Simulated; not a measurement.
# Ionisation of C⁺: one atom, several choices of exchange strength α

Aim: the ionisation energy of C⁺ ([He] 2s2 2p1) to C²⁺ ([He] 2s2) for each choice of exchange strength α, and which comes nearest the tabulated value.

The numbers are computed with a radial shooting solver on a logarithmic mesh, Libxc functionals (non-relativistic Kohn-Sham, spin-unpolarised, spherical densities, point nucleus), except any that are marked as measured or tabulated.

## (1) What is computed

```
element       : carbon (Z = 6)
charge        : +1
electrons     : 5
configuration : [He] 2s2 2p1
ion           : C²⁺, [He] 2s2
choices       : α = 0.667; α = 0.747; α = 0.798; α = 0.891; α = 0.922; α = 1.009
```

The outer shells:

C⁺
```
[He] core
2s [↑↓]
2p [↑ ][  ][  ]
```

C²⁺
```
[He] core
2s [↑↓]
```

## (2) α = 0.667: C⁺

The run's settings:

```text
Z 6
configuration [He] 2s2 2p1
relativity non-relativistic
functional xalpha 0.667
spin unpolarised
nucleus point
```

## (3) α = 0.667: C²⁺

The run's settings:

```text
Z 6
configuration [He] 2s2
relativity non-relativistic
functional xalpha 0.667
spin unpolarised
nucleus point
```

## (4) α = 0.747: C⁺

The run's settings:

```text
Z 6
configuration [He] 2s2 2p1
relativity non-relativistic
functional xalpha 0.747
spin unpolarised
nucleus point
```

## (5) α = 0.747: C²⁺

The run's settings:

```text
Z 6
configuration [He] 2s2
relativity non-relativistic
functional xalpha 0.747
spin unpolarised
nucleus point
```

## (6) α = 0.798: C⁺

The run's settings:

```text
Z 6
configuration [He] 2s2 2p1
relativity non-relativistic
functional xalpha 0.798
spin unpolarised
nucleus point
```

## (7) α = 0.798: C²⁺

The run's settings:

```text
Z 6
configuration [He] 2s2
relativity non-relativistic
functional xalpha 0.798
spin unpolarised
nucleus point
```

## (8) α = 0.891: C⁺

The run's settings:

```text
Z 6
configuration [He] 2s2 2p1
relativity non-relativistic
functional xalpha 0.891
spin unpolarised
nucleus point
```

## (9) α = 0.891: C²⁺

The run's settings:

```text
Z 6
configuration [He] 2s2
relativity non-relativistic
functional xalpha 0.891
spin unpolarised
nucleus point
```

## (10) α = 0.922: C⁺

The run's settings:

```text
Z 6
configuration [He] 2s2 2p1
relativity non-relativistic
functional xalpha 0.922
spin unpolarised
nucleus point
```

## (11) α = 0.922: C²⁺

The run's settings:

```text
Z 6
configuration [He] 2s2
relativity non-relativistic
functional xalpha 0.922
spin unpolarised
nucleus point
```

## (12) α = 1.009: C⁺

The run's settings:

```text
Z 6
configuration [He] 2s2 2p1
relativity non-relativistic
functional xalpha 1.009
spin unpolarised
nucleus point
```

## (13) α = 1.009: C²⁺

The run's settings:

```text
Z 6
configuration [He] 2s2
relativity non-relativistic
functional xalpha 1.009
spin unpolarised
nucleus point
```

What does the calculation give? Wanted: for each run, exchange strength α; E(C⁺); Δ-SCF; −ε(HOMO); <r> HOMO; error.

**Answer**, as computed:

```tsv
exchange strength α	E(C⁺) (hartree)	Δ-SCF (eV)	−ε(HOMO) (eV)	<r> HOMO (bohr)	error (eV)
α = 0.667	-36.69762	22.862	15.785	1.521	-1.52
α = 0.747	-37.18790	23.998	16.822	1.488	-0.39
α = 0.798	-37.50271	24.737	17.499	1.467	+0.35
α = 0.891	-38.08128	26.112	18.767	1.432	+1.73
α = 0.922	-38.27544	26.579	19.199	1.421	+2.20
α = 1.009	-38.82378	27.910	20.436	1.391	+3.53
```

What this shows: The NIST Atomic Spectra Database lists 24.383 eV (measured). Nearest is α = 0.798 (+0.35 eV off), farthest α = 1.009 (+3.53 eV). The ionisation energies span 5.05 eV, the total energies of C⁺ 57.9 eV: most of the change in the total cancels in the difference. α = 2/3 is LDA exchange; there is no correlation term. The tabulated value is met near α = 0.77. Spin polarisation and multiplet splitting are left out, so open shells lie too high by an amount that depends on their filling.

**Sources of the measured values.**

NIST Atomic Spectra Database reports: ionisation energy of C⁺ 24.3831 eV.

Cost: 12 timed runs behind this needed 0.02 to 0.04 s of wall time each (median 0.03 s), on one thread (processor not recorded).
